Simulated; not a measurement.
# Au (Fm-3m): relaxation of cell and ions in Python

The task is a relaxation of cell and ions, for Au (Fm-3m).

The COD entry's cell or inner coordinates are ideal or old and differ from later refinements, so a difference from it is no clean test against experiment.

Computed with an electronic-structure code, driven from Python. Level of theory: DFT PBE+D3(BJ), plane waves, PAW.

### Step 1. The structure

Symmetry: Fm-3m, No. 225, cubic system. The conventional cell has a = 4.070 Å, b = 4.070 Å, c = 4.070 Å, α = 90.00°, β = 90.00°, γ = 90.00°. Au (site symmetry m-3m) has 12 Au at 2.88 Å as nearest neighbours.

No structure file is read: the coordinates are typed or built in the script.

### Step 2. The script

The input, au.py:

```python
"""Variable-cell relaxation of Au."""

import warnings

import dft
import numpy as np

def edges_and_angles(cell):
    cell = np.asarray(cell)
    a, b, c = np.linalg.norm(cell, axis=1)
    cosines = cell[1] @ cell[2] / (b * c), cell[0] @ cell[2] / (a * c), cell[0] @ cell[1] / (a * b)
    return (a, b, c, *np.degrees(np.arccos(cosines)))

warnings.simplefilter("ignore", dft.DeckWarning)

crystal = (
    dft.Lattice.fcc(4.07)
    .space_group(225)
    .atom("Au", (0.0, 0.0, 0.0))
    .primitive()
)

# every cell quantity that the symmetry leaves free
calculation = (
    crystal.calculation()
    .occupations("Marzari-Vanderbilt", width=0.15)
    .functional("pbe", dispersion="D3(BJ)")
    .kpoints(13, 13, 13)  # the mesh must be finer for metals
    .relax(force_tolerance=0.03, cell=True, stress_tolerance=0.05)  # relax until the tolerances are met
)
steps = []


def collect(event):
    if event["event"] == "relax_step":
        steps.append(event["data"])


outcome = calculation.session().plan().execute(on_event=collect)
report = outcome.report
for s in steps:
    flag = "" if s["accepted"] else "  (rejected)"
    print("step %2d  E = %.5f eV  largest force component = %.4f eV/A%s" % (s["step"], s["lagrangian_ev"], s["allowed_force_max_ev_ang"], flag))

first, last = steps[0], steps[-1]
symbols = [site.symbol for site in outcome.lattice.sites]
print(f"energy gained {first['lagrangian_ev'] - last['lagrangian_ev']:.4f} eV in {len(steps) - 1} steps")
for label, vectors in (("before", first["cell_ang"]), ("after", outcome.lattice.cell_ang)):
    print(label, "a b c (A) {:.4f} {:.4f} {:.4f}  angles {:.2f} {:.2f} {:.2f}".format(*edges_and_angles(vectors)), f" V = {abs(np.linalg.det(vectors)):.3f} A^3")
print("final stress xx yy zz (GPa, compression positive):", np.round(np.diag(report["stress_gpa"]), 3) + 0.0)

print("atom   start x y z (A)              end x y z (A)")
for symbol, a, b in zip(symbols, first["positions_ang"], last["positions_ang"]):
    print(f"{symbol:3s}", " ".join(f"{v:8.4f}" for v in a), "  ", " ".join(f"{v:8.4f}" for v in b))

print("relaxed fractional positions")
for site in outcome.lattice.sites:
    print(f"  {site.symbol:2s}", " ".join(f"{v % 1:8.5f}" for v in np.round(site.position_frac, 5)))

n_atoms = len(report["lattice"]["sites"])
print("F =", round(report["free_energy_ev"], 4), "eV for", n_atoms, "atoms")
print("E(sigma -> 0) =", round(report["energy_sigma0_ev"], 4), "eV, TS =", round(report["entropy_ts_ev"], 5), "eV")
print("closed by", report["closed_by"], "after", report["n_iterations"], "iterations")
```

### Step 3. Launch

The run is started by

```bash
python au.py
```

Q: Predict the main results. Wanted: free energy; moves of the relaxation; energy gained; last largest force component; relaxed conventional cell; space group at the end.

The runs gave:

| quantity | value |
| --- | --- |
| free energy | -13149.9736 eV |
| moves of the relaxation | 2 |
| energy gained (ahead of the last change of basis) | 4.2 meV/atom |
| last largest force component | 0.0000 eV/Å |
| relaxed conventional cell | a = 4.100 Å, b = 4.100 Å, c = 4.100 Å, α = 90.00°, β = 90.00°, γ = 90.00° |
| space group at the end | Fm-3m |

**Reading.** Against the measured lattice constant a of Au, 4.078 Å (298 K; quoted in “Mechanisms for carbon adsorption on Au(110)-(2*1): A work function analysis”, 2018, arxiv:1805.06931), the calculated 4.100 Å is off by +0.5 %. That is the cell relaxed with PBE+D3(BJ), without thermal expansion or zero-point motion. Over 2 moves the cell grew by 2.2 % in volume, and the space group stayed Fm-3m. The mesh is modest for a metal, so energies can be off by several to tens of meV an atom and pressures by half a GPa or more; differences at equal mesh fare better. Energies along a relaxation are free energies. Rows at an unchanged volume are solved on a plane-wave basis chosen afresh for that cell, so the energy jumps there and such rows are no steps of the walk. Edges and angles that the script prints are those of the cell as typed, here a primitive one. Of the deposited cell: the entry's cell lengths or inner coordinates differ somewhat from later room-temperature determinations. Spin-orbit coupling, which matters for elements this heavy, is left out.

**Sources of the measured values.**

From “Mechanisms for carbon adsorption on Au(110)-(2*1): A work function analysis”, 2018, arxiv:1805.06931, for a bulk crystal of Au at 298 K: lattice constant a 4.078 Å.

Time and hardware: of two timed runs behind this, the shorter took 3.4 s of wall time and the longer 3.9 s, on one thread of Arm Neoverse V2. The hosts were shared with other jobs. The program was a development build.
